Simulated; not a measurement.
# MgS: energies, forces and stress near the listed structure, part 2 of 2

A set of self-consistent runs on MgS under moves of single atoms, further strains and shifts, distortions that keep the symmetry, other functionals, to map its energy surface near the listed cell.

DFT PBE, scalar-relativistic, plane waves, PAW. Earlier steps stand in the parts before.

## (8) Changed: scf.algorithm direct_min

Contents of input.yaml:

```yaml
crystal:
  lattice:
    - [0.0, 2.5924141425, 2.5924141425]
    - [2.5924141425, 0.0, 2.5924141425]
    - [2.5924141425, 2.5924141425, 0.0]
  atoms:
    - { symbol: Mg, position: [0.0, 0.0, 0.0] }
    - { symbol: S, position: [0.5, 0.5, 0.5] }
basis:
  ecutwfc: 420
kpoints:
  mp_grid: { grid: [8, 8, 8] }
hamiltonian:
  xc: pbe
scf:
  occupations: { method: gaussian, width: 0.02 }
  algorithm: direct_min
output:
  forces: true
  eigenvalues: true
  stress: true
```

Run with:

```bash
$ dft run input.yaml --threads 1 --pin off --max-ram 1331MiB --backend cpu --events-out ev --progress --plain --runs-dir out
```

Standard output:

```text
Warning: RAYON_NUM_THREADS=1 ignored (pool sized by the plan → 1); use --threads N
Engine: dft, x86_64-unknown-linux-gnu
Pseudopotentials: kind: paw
Pseudopotential: Mg, paw, valence charge 10, recommended cutoff 420 eV (normal), Mg.paw
Pseudopotential: S, paw, valence charge 6, recommended cutoff 420 eV (normal), S.paw
Functional definition: PBE
  parameter kappa = 0.804
  parameter beta = 0.06672455060314922
  exchange = pbe_x(kappa = kappa, mu = beta*pi^2/3)
  correlation = pbe_c(beta = beta)
Crystal: 2 atoms, lattice volume = 34.845 Å³
Basis set: ecut = 420 eV, 701 PW (Γ), exchange–correlation on 50×50×50 points (8 copies of the dense FFT grid, shifted against one another)
Bands: 12, of which v1, the nominal top of the filled ones, is band 8 counted from 1 (7 counted from 0)
Symmetry: 48 space group operations
Space group: Fm-3m (ITA 225), of the structure as read, at distance tolerance 3.3e-5 Å
k-points: 29 of 512
Non-local potential: Mg, projectors of the file, l = 0: 3, l = 1: 2, l = 2: 1
Non-local potential: S, projectors of the file, l = 0: 2, l = 1: 2, l = 2: 2
PAW form: soft (Blöchl's): semilocal exchange-correlation on the pseudo side does not see the compensation charge
PAW one-centre angular grid: Mg, 110 points (default); XC on 64 Gauss nodes
PAW one-centre angular grid: S, 110 points (default); XC on 64 Gauss nodes
Initial density: superposition of atomic densities (neutral atoms: chi_scale 0, normalization atom), corrected by the library's trained network
Initial wavefunctions: pseudopotential atomic-orbital guess
Functional: x = pbe(κ = 0.804, μ = 0.2195149727645171), c = pbe(β = 0.06672455060314922)
SCF iter   1: F=—  HF=-2828.743220 eV  |F-HF|=—  |Δ(HF+E_count)|=         —  Δρ=5.63e-4  dr2=1.28e-4  ethr=1.77e-3  ⟨swp⟩=9.9  Hψ=1797  notcnv=0
preconditioner: auto → none  [insulator: Δε(μ)=2.805 eV  Ē_g=11.814 eV  σ=0.020 eV  W_gap=1.00  n_scr=8 (ndim 8)  ℏωp=17.8 eV  f_vac=0.000  D(μ)=0.00/eV (n_scr^D=0)  ε∞_Penn≈3.3]
iter 2 solved again at ethr=7.61e-8 eV; its pass at ethr=8.01e-7 eV (dr2=1.22e-5 eV) is discarded
SCF iter   2: F=—  HF=-2828.743123 eV  |F-HF|=—  |Δ(HF+E_count)|=   9.69e-5  Δρ=1.70e-4  dr2=1.22e-5  ethr=7.61e-8  ⟨swp⟩=2.1  Hψ=1668  notcnv=0  defer=3
SCF iter   3: F=—  HF=-2828.743119 eV  |F-HF|=—  |Δ(HF+E_count)|=   3.96e-6  Δρ=2.96e-5  dr2=3.50e-7  ethr=7.61e-8  ⟨swp⟩=3.1  Hψ=682  notcnv=0  defer=2
SCF iter   4: F=-2828.743119 eV  HF=-2828.743119 eV  |F-HF|=1.50e-9  |Δ(HF+E_count)|=   1.27e-7  Δρ=2.49e-6  dr2=6.57e-10  ethr=2.19e-9  ⟨swp⟩=2.2  Hψ=589  notcnv=0  defer=2
SCF 1 converged in 4 iterations: F = -2828.743119 eV  dr2 = 6.57e-10
  Residual-converged pass: ⟨swp⟩=3.1  Hψ=816  notcnv=0  max |occ|·‖R‖ = 6.5e-6 eV (tolerance 6.7e-6 eV)  dr2=2.92e-10  dr2_onsite=5.13e-10  max |Δocc| = 0.0e0
SCF converged after 4 iterations
Stability not checked: this state was not tested for a lower state beside it, because a direct minimisation reached the state, and no test of it is asked (direct_minimisation; see scf.lower_state_search)
Free energy (F): -2828.743119 eV
Harris-Foulkes:  -2828.743119 eV  (|F-HF|=1.50e-9)
Internal energy: -2828.743119 eV  (E = F + TS)
E sigma→0 (E₀):  -2828.743119 eV
Fermi energy:    7.919341 eV
--- Per-component energies (eV) ---
  E_band       = -329.888422
  E_kinetic    = 185.564034
  E_local      = -1660.596901  (includes V_loc(G=0)·N_el)
  E_nonlocal   = 123.425742
  E_hartree    = 591.236514
  E_xc         = -127.868764
  E_vxc        = -127.202200  (∫ρ·V_xc dr)
  E_paw        = -893.045243  (= ΣΔE_a)
  E_vpaw       = -33.553063  (= ΣTr[D̂ρ^β])
  E_aug_tail   = -0.000002  (compensation charges beyond the density's cutoff)
  E_ewald      = -1047.458498
  E_smearing   = -0.000000  (= −TS)
  E_closure    = 0.000000  (closes the sum)
  Σ components = -2828.743119   (vs F -2828.743119, Δ=0.00e0)
--- Forces (eV/Å), atoms counted from 1 ---
  atom   1  Mg    -0.00000000     0.00000000    -0.00000000
  atom   2  S      0.00000000    -0.00000000     0.00000000
  max |Σ_I F_I| component: 2.81e-29 eV/Å
--- Stress (GPa, compression-positive) ---
        2.020920       0.000000       0.000000
       -0.000000       2.020920      -0.000000
        0.000000      -0.000000       2.020920
  P = ⅓ Tr σ = 2.0209 GPa (20.209 kbar)
--- Band table (eV; the first three rows and the last of 29) ---
  k-point 0: bands = ["-68.1829", "-34.9345", "-34.9345", "-34.9345", "-6.2138", "6.5131", "6.5131", "6.5131", "10.3198", "14.4224", "14.4224", "14.4224"]
  k-point 1: bands = ["-68.1828", "-34.9355", "-34.9346", "-34.9346", "-6.0592", "5.4608", "6.4098", "6.4098", "11.1145", "14.1248", "14.6744", "14.6744"]
  k-point 2: bands = ["-68.1827", "-34.9379", "-34.9349", "-34.9349", "-5.6406", "3.6840", "6.1848", "6.1848", "11.5153", "14.3177", "14.3177", "14.8651"]
  k-point 28: bands = ["-68.1824", "-34.9388", "-34.9388", "-34.9371", "-4.4540", "3.2479", "3.2479", "4.1307", "11.8076", "14.4609", "14.4609", "14.6155"]
```

Wall time 3.5 s (1 thread of an x86-64 CPU, shared host); peak memory 0.3 GiB.

| run | ending | energy change | pressure (GPa) | gap (eV) | force (eV/Å) | cycles | time |
| --- | --- | --- | --- | --- | --- | --- | --- |
| step 7 | converged | 0 | 2.0 | 2.81 | 0.00 | 6 | 2.1 s |
| variant | converged | 0.0 meV/atom | 2.0 | 2.81 | 0.00 | 4 | 3.5 s |

With the changed solver the energy agrees within 0.5 meV/atom. Cost: 4 SCF cycles against 6, 3.5 s against 2.1 s.

## (9) Results

What follows sums up all 2 parts.

```
step                              case  energy (meV/atom)  pressure (GPa)  largest force (eV/Å)  gap on the mesh (eV)
   2    a distortion of lower symmetry               +0.0            -7.1                  0.00                  2.33
   3  functional and cell changed: LDA                n/a           -10.5                  0.00                  2.26
   4           a single atom displaced              +81.7             6.4                  2.00                  2.83
   5   a change within the space group              -50.5             4.2                  0.00                  2.86
   7   a change within the space group              -58.7             2.0                  0.00                  2.81
```

Energies are counted from step 2, with the smearing taken to zero. Other atoms or functionals have another zero of energy (n/a). 

Among the distorted cells of the listed formula and level the largest force, 2.00 eV/Å, comes in step 4, shared by 2 atoms. Among the distorted cells of the listed formula and level the gap runs from 2.33 eV to 2.86 eV.

The gaps are Kohn-Sham values of a semilocal functional, not quasiparticle or optical gaps. Such gaps usually fall short of the measured ones.
